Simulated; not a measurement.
# CH₅ClSeSi: a spread of methods and bases

How do the results and run time of CH₅ClSeSi respond when the settings are drawn wide?

Method: the settings change from run to run; program: unnamed code, Gaussian basis.

## Step 1: The molecule

The structure was relaxed beforehand with PBE0-D4 in a triple-zeta def2 set.

SMILES `C[SiH](Cl)[SeH]`, 9 atoms, charge 0, spin multiplicity 1.

Atoms are counted from 1 here; the program's logs count them from 0.

Bond lengths: C1–Si2 1.855 Å, C1–H5 1.092 Å, C1–H6 1.092 Å, C1–H7 1.093 Å, Si2–Cl3 2.062 Å, Si2–Se4 2.270 Å, Si2–H8 1.481 Å, Se4–H9 1.470 Å. Angles: Si2–C1–H5 110.1°, Si2–C1–H6 110.6°, Si2–C1–H7 110.1°, H5–C1–H6 108.6°, H5–C1–H7 109.1°, H6–C1–H7 108.3°, C1–Si2–Cl3 108.0°, C1–Si2–Se4 112.5°, C1–Si2–H8 113.0°, Cl3–Si2–Se4 111.7°, Cl3–Si2–H8 107.3°, Se4–Si2–H8 104.2°, Si2–Se4–H9 92.7°.

## Step 2: PBEsol/def2-TZVPD

This run has density fitting with cc-pVTZ-jkfit, a grid of angular degree 47.

Input file in.yaml:

```yaml
crystal:
  periodic: [false, false, false]
  atoms:
    - {symbol: C, position_ang: [-0.010851, 0.546962, -1.063692]}
    - {symbol: Si, position_ang: [0.337289, -0.681057, 0.282812]}
    - {symbol: Cl, position_ang: [2.170595, -0.219958, 1.105458]}
    - {symbol: Se, position_ang: [-1.300056, -0.734464, 1.854744]}
    - {symbol: H, position_ang: [-0.957305, 0.307650, -1.553188]}
    - {symbol: H, position_ang: [-0.075853, 1.557094, -0.653993]}
    - {symbol: H, position_ang: [0.790213, 0.528178, -1.806394]}
    - {symbol: H, position_ang: [0.413674, -2.075377, -0.210330]}
    - {symbol: H, position_ang: [-1.279404, 0.724774, 2.027385]}
basis:
  gaussian: {orbitals: def2-TZVPD, fitting: {mean_field: cc-pVTZ-jkfit}, final_grid: {core_spheres: 20, valence_spheres: 16, degree: 47}}
hamiltonian: {xc: {name: PBEsol}}
output: {forces: true}
```

On the command line:

```sh
$ dft run in.yaml --threads 4 --pin off --events-out ev --progress --plain --max-ram 10444MiB
```

Output (excerpt; [...] marks lines left out):

```text
Functional definition: PBEsol
  name "PBEsol"
  cite "Perdew et al., Phys. Rev. Lett. 100, 136406 (2008) doi:10.1103/PhysRevLett.100.136406"
  cite "Perdew, Burke & Ernzerhof, Phys. Rev. Lett. 77, 3865 (1996) doi:10.1103/PhysRevLett.77.3865"
  parent pbesol
[...]
678 factors; integrals over basis functions are off by at most 3.8e-1 eV
[...]
mean field -86769.46332268 eV, -3188.7189626540 hartree, gradient 2.3e-5 eV, S^2 0.000000; 0 other end points of the search recorded, 0 dependent functions left out
[...]
reference -86769.46339141 eV, -3188.7189651796 hartree; 38, 38 occupied and 190, 190 virtual orbitals, 678 factors
Total energy: -86769.46339141 eV, -3188.7189651796 hartree
Atom 0 at    -0.010851     0.546962    -1.063692 Å, force     0.054407    -0.173874     0.179192 eV/Å
Atom 1 at     0.337289    -0.681057     0.282812 Å, force    -0.088900     0.193237     0.032058 eV/Å
Atom 2 at     2.170595    -0.219958     1.105458 Å, force     0.133516     0.024593     0.049814 eV/Å
Atom 3 at    -1.300056    -0.734464     1.854744 Å, force    -0.059629    -0.294328     0.022198 eV/Å
Atom 4 at    -0.957305     0.307650    -1.553188 Å, force    -0.284133    -0.075798    -0.142168 eV/Å
Atom 5 at    -0.075853     1.557094    -0.653993 Å, force    -0.019064     0.300759     0.129512 eV/Å
Atom 6 at     0.790213     0.528178    -1.806394 Å, force     0.244140    -0.008042    -0.220045 eV/Å
Atom 7 at     0.413674    -2.075377    -0.210330 Å, force     0.002692    -0.224670    -0.061796 eV/Å
Atom 8 at    -1.279404     0.724774     2.027385 Å, force     0.016971     0.258123     0.011235 eV/Å
Dipole moment:    -0.173412     0.179920    -0.298616 e Å
```

It took 2.1 s on 4 threads of INTEL XEON PLATINUM 8581C at 2.30GHz, shared host.

Largest force 0.329 eV/Å, dipole 1.87 D.

## Step 3: wB97/pcseg-2

This run has charge +1, multiplicity 2, high accuracy.

Edit in.yaml of step 2 so:

```diff
@@ -13,4 +13,6 @@
 basis:
-  gaussian: {orbitals: def2-TZVPD, fitting: {mean_field: cc-pVTZ-jkfit}, final_grid: {core_spheres: 20, valence_spheres: 16, degree: 47}}
-hamiltonian: {xc: {name: PBEsol}}
-output: {forces: true}
+  gaussian: {orbitals: pcseg-2}
+total_charge: 1
+magnetization: {spin_polarized: true, initial_magnetization: 1}
+hamiltonian: {xc: {name: wB97}}
+accuracy: high
```

Launched as before.

Output (excerpt; [...] marks lines left out):

```text
Functional definition: wB97
  name "wB97"
  cite "Chai & Head-Gordon, J. Chem. Phys. 128, 084106 (2008) doi:10.1063/1.2834918"
  cite "Becke, J. Chem. Phys. 107, 8554 (1997) doi:10.1063/1.475007"
[...]
  # The coefficients of nought are those of the uniform gas.
[...]
      + integral(e_c_pw_opposite_spin*poly(b97_u_opposite, 1, cos1, cos2, cos3, cos4))
3710 factors; integrals over basis functions are off by at most 4.0e-8 eV
725 factors; integrals over basis functions are off by at most 2.6e-9 eV
[...]
mean field -86868.00278383 eV, -3192.3402210585 hartree, gradient 3.8e-8 eV, S^2 0.753574; 2 other end points of the search recorded, 0 dependent functions left out
reference -86868.00278270 eV, -3192.3402210171 hartree; 38, 37 occupied and 173, 174 virtual orbitals, 3710 factors
Total energy: -86868.00278270 eV, -3192.3402210171 hartree
```

Run time: 25 s. Hardware: 4 threads of INTEL XEON PLATINUM 8581C at 2.30GHz, shared host; peak memory 2.1 GiB.

⟨S²⟩ 0.754.

## Step 4: wB97M-V/pcseg-2

Options: atoms shaken by 0.15 Å, a point charge of 2.00 e beside it.

Input file in.yaml:

```yaml
crystal:
  periodic: [false, false, false]
  atoms:
    - {symbol: C, position_ang: [0.006044, 0.648736, -1.279885]}
    - {symbol: Si, position_ang: [0.487830, -0.522586, 0.282293]}
    - {symbol: Cl, position_ang: [2.120752, -0.249301, 1.102085]}
    - {symbol: Se, position_ang: [-1.173114, -0.604143, 2.017641]}
    - {symbol: H, position_ang: [-1.085333, 0.172656, -1.400576]}
    - {symbol: H, position_ang: [-0.325017, 1.364419, -0.775622]}
    - {symbol: H, position_ang: [0.459527, 0.783484, -2.035078]}
    - {symbol: H, position_ang: [0.759597, -2.026914, -0.347480]}
    - {symbol: H, position_ang: [-1.501088, 0.784238, 2.009936]}
basis:
  gaussian: {orbitals: pcseg-2, point_charges: [{charge: 2.00, position_ang: [6.938, 0.411, 0.061]}]}
hamiltonian: {xc: {name: wB97M-V}}
```

The command is unchanged.

Output (excerpt; [...] marks lines left out):

```text
Functional definition: wB97M-V
  name "wB97M-V"
  cite "Mardirossian & Head-Gordon, J. Chem. Phys. 144, 214110 (2016) doi:10.1063/1.4952647"
  cite "Becke, J. Chem. Phys. 107, 8554 (1997) doi:10.1063/1.475007"
  cite "Vydrov & Van Voorhis, J. Chem. Phys. 133, 244103 (2010) doi:10.1063/1.3521275"
  # Of w^i u^j: cxij and so on, Table III.
[...]
  gx(w, u) = 1 - cx + cx01*u + cx10*w
  gss(w, u) = css00 + css04*u^4 + css10*w + css20*w^2 + css43*w^4*u^3
  gos(w, u) = cos00 + cos10*w + (cos20 + cos21*u)*w^2 + (cos60 + cos61*u)*w^6
[...]
      + integral(e_c_pw_mod_opposite_spin*gos(b97_w_opposite, b97_u_opposite)) + vv10(b, c)
1326 factors; their error is unknown
272 factors; integrals over basis functions are off by at most 3.3e-5 eV
[...]
mean field -86864.51362343 eV, -3192.2119967789 hartree, gradient 4.8e-5 eV, S^2 0.000000; 0 other end points of the search recorded, 0 dependent functions left out
reference -86864.51367987 eV, -3192.2119988532 hartree; 38, 38 occupied and 173, 173 virtual orbitals, 1326 factors
Total energy: -86864.51367987 eV, -3192.2119988532 hartree
```

It took 4.1 s on 4 threads of INTEL XEON PLATINUM 8581C at 2.30GHz, shared host; peak memory 0.68 GiB.

## Step 5: revPBE/aug-cc-pVTZ

Set apart from the defaults: unrestricted orbitals, finite nuclei, relativity set to none.

Input file in.yaml:

```yaml
crystal:
  periodic: [false, false, false]
  atoms:
    - {symbol: C, position_ang: [-0.010851, 0.546962, -1.063692]}
    - {symbol: Si, position_ang: [0.337289, -0.681057, 0.282812]}
    - {symbol: Cl, position_ang: [2.170595, -0.219958, 1.105458]}
    - {symbol: Se, position_ang: [-1.300056, -0.734464, 1.854744]}
    - {symbol: H, position_ang: [-0.957305, 0.307650, -1.553188]}
    - {symbol: H, position_ang: [-0.075853, 1.557094, -0.653993]}
    - {symbol: H, position_ang: [0.790213, 0.528178, -1.806394]}
    - {symbol: H, position_ang: [0.413674, -2.075377, -0.210330]}
    - {symbol: H, position_ang: [-1.279404, 0.724774, 2.027385]}
basis:
  gaussian: {orbitals: aug-cc-pVTZ, nuclear_model: gaussian}
magnetization: {spin_polarized: true, initial_magnetization: 0}
hamiltonian: {xc: {name: revPBE}, pseudopotentials: {relativity: none}}
```

The command is unchanged.

Output:

```text
Functional definition: revPBE
  name "revPBE"
  cite "Zhang & Yang, Phys. Rev. Lett. 80, 890 (1998) doi:10.1103/PhysRevLett.80.890"
  cite "Perdew, Burke & Ernzerhof, Phys. Rev. Lett. 77, 3865 (1996) doi:10.1103/PhysRevLett.77.3865"
  parameter kappa = 1.245
  parameter beta = 0.06672455060314922
  exchange = pbe_x(kappa = kappa, mu = beta*pi^2/3)
  correlation = pbe_c(beta = beta)
1630 factors; their error is unknown
mean field evaluation 1: about -86853.5913 eV, gradient 4.6e1 eV
mean field evaluation 2: about -86836.0437 eV, gradient 6.5e1 eV
mean field evaluation 4: about -86863.2525 eV, gradient 7.0e0 eV
mean field evaluation 8: about -86863.5049 eV, gradient 1.3e-1 eV
mean field evaluation 16: about -86863.4709 eV, gradient 3.4e-4 eV
mean field -86863.47086144 eV, -3192.1736759827 hartree, gradient 2.1e-5 eV, S^2 0.000000; 0 other end points of the search recorded, 0 dependent functions left out
reference -86863.47094474 eV, -3192.1736790439 hartree; 38, 38 occupied and 282, 282 virtual orbitals, 1630 factors
Total energy: -86863.47094474 eV, -3192.1736790439 hartree
```

Run time: 4.5 s. Hardware: 4 threads of INTEL XEON PLATINUM 8581C at 2.30GHz, shared host; peak memory 0.73 GiB.

⟨S²⟩ 0.000.

## Step 6: CAM-B3LYP/def2-TZVPD

This run has density fitting with cc-pVTZ-jkfit, D3(BJ) with three-body dispersion.

Edit in.yaml of step 5 so:

```diff
@@ -13,4 +13,3 @@
 basis:
-  gaussian: {orbitals: aug-cc-pVTZ, nuclear_model: gaussian}
-magnetization: {spin_polarized: true, initial_magnetization: 0}
-hamiltonian: {xc: {name: revPBE}, pseudopotentials: {relativity: none}}
+  gaussian: {orbitals: def2-TZVPD, fitting: {mean_field: cc-pVTZ-jkfit}}
+hamiltonian: {xc: {name: CAM-B3LYP}, dispersion: d3bjatm}
```

The command is unchanged.

Output (excerpt; [...] marks lines left out):

```text
Functional definition: CAM-B3LYP
  name "CAM-B3LYP"
  cite "Yanai, Tew & Handy, Chem. Phys. Lett. 393, 51 (2004) doi:10.1016/j.cplett.2004.06.011"
  cite "Iikura, Tsuneda, Yanai & Hirao, J. Chem. Phys. 115, 3540 (2001) doi:10.1063/1.1383587"
  cite "Becke, Phys. Rev. A 38, 3098 (1988) doi:10.1103/PhysRevA.38.3098"
  cite "Lee, Yang & Parr, Phys. Rev. B 37, 785 (1988) doi:10.1103/PhysRevB.37.785"
  cite "Vosko, Wilk & Nusair, Can. J. Phys. 58, 1200 (1980) doi:10.1139/p80-159"
[...]
  # Exact exchange under (alpha + beta erf(omega r))/r, Becke's under what is left of 1/r.
[...]
678 factors; integrals over basis functions are off by at most 3.8e-1 eV
678 factors; integrals over basis functions are off by at most 6.7e-3 eV
[...]
mean field -86875.38961491 eV, -3192.6116820940 hartree, gradient 4.3e-5 eV, S^2 0.000000; 0 other end points of the search recorded, 0 dependent functions left out
reference -86875.38976835 eV, -3192.6116877326 hartree; 38, 38 occupied and 190, 190 virtual orbitals, 678 factors
Total energy: -86875.61757880 eV, -3192.6200596125 hartree
```

Run time: 2.3 s. Hardware: 4 threads of INTEL XEON PLATINUM 8581C at 2.30GHz, shared host; peak memory 0.78 GiB.

## Step 7: B2GP-PLYP/x2c-TZVPPall

Options: the search for lower states set to off.

Edit in.yaml of step 6 so:

```diff
@@ -13,3 +13,4 @@
 basis:
-  gaussian: {orbitals: def2-TZVPD, fitting: {mean_field: cc-pVTZ-jkfit}}
-hamiltonian: {xc: {name: CAM-B3LYP}, dispersion: d3bjatm}
+  gaussian: {orbitals: x2c-TZVPPall}
+hamiltonian: {xc: {name: B2GP-PLYP}}
+scf: {lower_state_search: off}
```

The command is unchanged.

Output (excerpt; [...] marks lines left out):

```text
Functional definition: B2GP-PLYP
  name "B2GP-PLYP"
  cite "Karton, Tarnopolsky, Lamère, Schatz & Martin, J. Phys. Chem. A 112, 12868 (2008) doi:10.1021/jp801805p"
  cite "Becke, Phys. Rev. A 38, 3098 (1988) doi:10.1103/PhysRevA.38.3098"
  cite "Lee, Yang & Parr, Phys. Rev. B 37, 785 (1988) doi:10.1103/PhysRevB.37.785"
[...]
1384 factors; integrals over basis functions are off by at most 9.6e-4 eV
[...]
mean field -87664.51792311 eV, -3221.6116125299 hartree, gradient 2.0e-6 eV, S^2 0.000000; 0 other end points of the search recorded, 0 dependent functions left out
20 core orbitals not correlated: weight in the atoms' cores, before any rotation towards them, 1.000 or more for the frozen orbitals, at most 0.000 for the correlated occupied ones
reference -87664.51805417 eV, -3221.6116173460 hartree; 18, 18 occupied and 195, 195 virtual orbitals, 1384 factors
second order -24.09040301 eV of doubles, -0.00000000 eV of singles
Total energy: -87673.19059925 eV, -3221.9303274994 hartree
Relativity: scalar
Checks for a lower state left out: stability, starts, cluster_reference, orbital_swaps, neighbouring_geometries, increment
```

Run time: 2.2 s. Hardware: 4 threads of INTEL XEON PLATINUM 8581C at 2.30GHz, shared host; peak memory 0.57 GiB.

## Step 8: RPBE/6-31G

Options: charge -1, multiplicity 2.

Edit in.yaml of step 7 so:

```diff
@@ -13,4 +13,5 @@
 basis:
-  gaussian: {orbitals: x2c-TZVPPall}
-hamiltonian: {xc: {name: B2GP-PLYP}}
-scf: {lower_state_search: off}
+  gaussian: {orbitals: 6-31G}
+total_charge: -1
+magnetization: {spin_polarized: true, initial_magnetization: 1}
+hamiltonian: {xc: {name: RPBE}}
```

The command is unchanged.

Output:

```text
Functional definition: RPBE
  name "RPBE"
  cite "Hammer, Hansen & Nørskov, Phys. Rev. B 59, 7413 (1999) doi:10.1103/PhysRevB.59.7413"
  cite "Perdew, Burke & Ernzerhof, Phys. Rev. Lett. 77, 3865 (1996) doi:10.1103/PhysRevLett.77.3865"
  parameter kappa = 0.804
  parameter beta = 0.06672455060314922
  exchange = rpbe_x(kappa = kappa, mu = beta*pi^2/3)
  correlation = pbe_c(beta = beta)
817 factors; integrals over basis functions are off by at most 3.1e-4 eV
mean field evaluation 1: about -86846.3543 eV, gradient 2.5e1 eV
mean field evaluation 2: about -86838.2948 eV, gradient 4.1e1 eV
mean field evaluation 4: about -86850.0534 eV, gradient 6.2e0 eV
mean field evaluation 8: about -86850.4186 eV, gradient 2.6e-1 eV
mean field evaluation 16: about -86850.4195 eV, gradient 5.1e-4 eV
mean field evaluation 32: about -86850.3892 eV, gradient 8.4e-1 eV
mean field -86850.41949390 eV, -3191.6940470723 hartree, gradient 1.5e-5 eV, S^2 0.751486; 7 other end points of the search recorded, 0 dependent functions left out
reference -86850.41953039 eV, -3191.6940484132 hartree; 39, 38 occupied and 35, 36 virtual orbitals, 817 factors
Total energy: -86850.41953039 eV, -3191.6940484132 hartree
```

It took 1.5 s on 4 threads of INTEL XEON PLATINUM 8581C at 2.30GHz, shared host.

⟨S²⟩ 0.751.

## Step 9: PBE-QIDH/def2-SVP

Set apart from the defaults: multiplicity 3.

Edit in.yaml of step 8 so:

```diff
@@ -13,5 +13,4 @@
 basis:
-  gaussian: {orbitals: 6-31G}
-total_charge: -1
-magnetization: {spin_polarized: true, initial_magnetization: 1}
-hamiltonian: {xc: {name: RPBE}}
+  gaussian: {orbitals: def2-SVP}
+magnetization: {spin_polarized: true, initial_magnetization: 2}
+hamiltonian: {xc: {name: PBE-QIDH}}
```

Launched as before.

Output (excerpt; [...] marks lines left out):

```text
Functional definition: PBE-QIDH
  name "PBE-QIDH"
  cite "Brémond, Sancho-García, Pérez-Jiménez & Adamo, J. Chem. Phys. 141, 031101 (2014) doi:10.1063/1.4890314"
  cite "Perdew, Burke & Ernzerhof, Phys. Rev. Lett. 77, 3865 (1996) doi:10.1103/PhysRevLett.77.3865"
[...]
1038 factors; integrals over basis functions are off by at most 1.5e-3 eV
[...]
mean field -86812.97261255 eV, -3190.3178995650 hartree, gradient 5.4e-6 eV, S^2 2.012284; 2 other end points of the search recorded, 0 dependent functions left out
20 core orbitals not correlated: weight in the atoms' cores, before any rotation towards them, 1.000 or more for the frozen orbitals, at most 0.000 for the correlated occupied ones
reference -86812.97262308 eV, -3190.3178999520 hartree; 19, 17 occupied and 68, 70 virtual orbitals, 1038 factors
second order -18.22795233 eV of doubles, -0.00000000 eV of singles
Total energy: -86819.04860719 eV, -3190.5411882496 hartree
```

It took 2.6 s on 4 threads of INTEL XEON PLATINUM 8581C at 2.30GHz, shared host.

⟨S²⟩ 2.012.

## Step 10: wB97/def2-SVPD

Set apart from the defaults: charge -1, multiplicity 2, the search for lower states set to full.

Edit in.yaml of step 9 so:

```diff
@@ -13,4 +13,7 @@
 basis:
-  gaussian: {orbitals: def2-SVP}
-magnetization: {spin_polarized: true, initial_magnetization: 2}
-hamiltonian: {xc: {name: PBE-QIDH}}
+  gaussian: {orbitals: def2-SVPD}
+total_charge: -1
+magnetization: {spin_polarized: true, initial_magnetization: 1}
+hamiltonian: {xc: {name: wB97}}
+scf: {lower_state_search: full}
+output: {forces: true}
```

Launched as before.

Output (excerpt; [...] marks lines left out):

```text
Functional definition: wB97
  name "wB97"
  cite "Chai & Head-Gordon, J. Chem. Phys. 128, 084106 (2008) doi:10.1063/1.2834918"
  cite "Becke, J. Chem. Phys. 107, 8554 (1997) doi:10.1063/1.475007"
[...]
  # The coefficients of nought are those of the uniform gas.
[...]
      + integral(e_c_pw_opposite_spin*poly(b97_u_opposite, 1, cos1, cos2, cos3, cos4))
1444 factors; their error is unknown
633 factors; integrals over basis functions are off by at most 3.5e-5 eV
[...]
mean field -86858.37233228 eV, -3191.9863084920 hartree, gradient 2.4e-5 eV, S^2 0.752130; 12 other end points of the search recorded, 0 dependent functions left out
[...]
reference -86858.37232735 eV, -3191.9863083107 hartree; 39, 38 occupied and 113, 114 virtual orbitals, 1444 factors
Total energy: -86858.37232735 eV, -3191.9863083107 hartree
Atom 0 at    -0.010851     0.546962    -1.063692 Å, force     0.312235    -0.050499    -0.138085 eV/Å
Atom 1 at     0.337289    -0.681057     0.282812 Å, force    -1.205568    -0.340881     0.398388 eV/Å
Atom 2 at     2.170595    -0.219958     1.105458 Å, force     1.001052     0.181508     0.149422 eV/Å
Atom 3 at    -1.300056    -0.734464     1.854744 Å, force    -0.130942    -0.216781     0.046123 eV/Å
Atom 4 at    -0.957305     0.307650    -1.553188 Å, force    -0.279156    -0.076343    -0.096663 eV/Å
Atom 5 at    -0.075853     1.557094    -0.653993 Å, force    -0.053220     0.234013     0.128387 eV/Å
Atom 6 at     0.790213     0.528178    -1.806394 Å, force     0.236705     0.065650    -0.341092 eV/Å
Atom 7 at     0.413674    -2.075377    -0.210330 Å, force     0.266350    -0.144119    -0.309735 eV/Å
Atom 8 at    -1.279404     0.724774     2.027385 Å, force    -0.147457     0.347452     0.163255 eV/Å
Dipole moment:     1.759798    -0.083094    -1.901671 e Å
```

Run time: 43 s. Hardware: 4 threads of INTEL XEON PLATINUM 8581C at 2.30GHz, shared host; peak memory 0.91 GiB.

Largest force 1.315 eV/Å, ⟨S²⟩ 0.752.

## Step 11: All runs side by side

| level | charge | multiplicity | geometry | functions | energy (eV) | time |
| --- | --- | --- | --- | --- | --- | --- |
| PBEsol/def2-TZVPD | 0 | 1 | relaxed | 228 | -86769.463 | 2.1 s |
| wB97/pcseg-2 | 1 | 2 | relaxed | 211 | -86868.003 | 25 s |
| wB97M-V/pcseg-2 | 0 | 1 | shaken, point charge | 211 | -86864.514 | 4.1 s |
| revPBE/aug-cc-pVTZ | 0 | 1 | relaxed | 320 | -86863.471 | 4.5 s |
| CAM-B3LYP/def2-TZVPD | 0 | 1 | relaxed | 228 | -86875.618 | 2.3 s |
| B2GP-PLYP/x2c-TZVPPall | 0 | 1 | relaxed | 233 | -87673.191 | 2.2 s |
| RPBE/6-31G | -1 | 2 | relaxed | 74 | -86850.420 | 1.5 s |
| PBE-QIDH/def2-SVP | 0 | 3 | relaxed | 107 | -86819.049 | 2.6 s |
| wB97/def2-SVPD | -1 | 2 | relaxed | 152 | -86858.372 | 43 s |

## Step 12: Outcome

| quantity | value |
| --- | --- |
| runs | 9 |
| quickest | RPBE/6-31G, 1.5 s |
| slowest | wB97/def2-SVPD, 43 s |
| spread of total energies, same state and geometry | 903.7 eV |

**Reading.** wB97/def2-SVPD took 28 times as long as RPBE/6-31G. The jobs differ in tasks and options as well as level. The totals spread over 904 eV; they can't be compared across methods or bases. Some of these runs are scalar-relativistic and others not, which shifts the totals of all-electron atoms past neon by several eV an atom and more; core potentials, where a basis has them, take the core out of the total altogether. At the PBE0-D4/def2-TZVP geometry and in the same state, the sound runs without point charges leave forces up to 0.33 eV/Å (PBEsol/def2-TZVPD).

Hardware used for the timed runs behind this: 4 threads of Intel Xeon Platinum 8581C. The machines were shared, and the program was a development build.
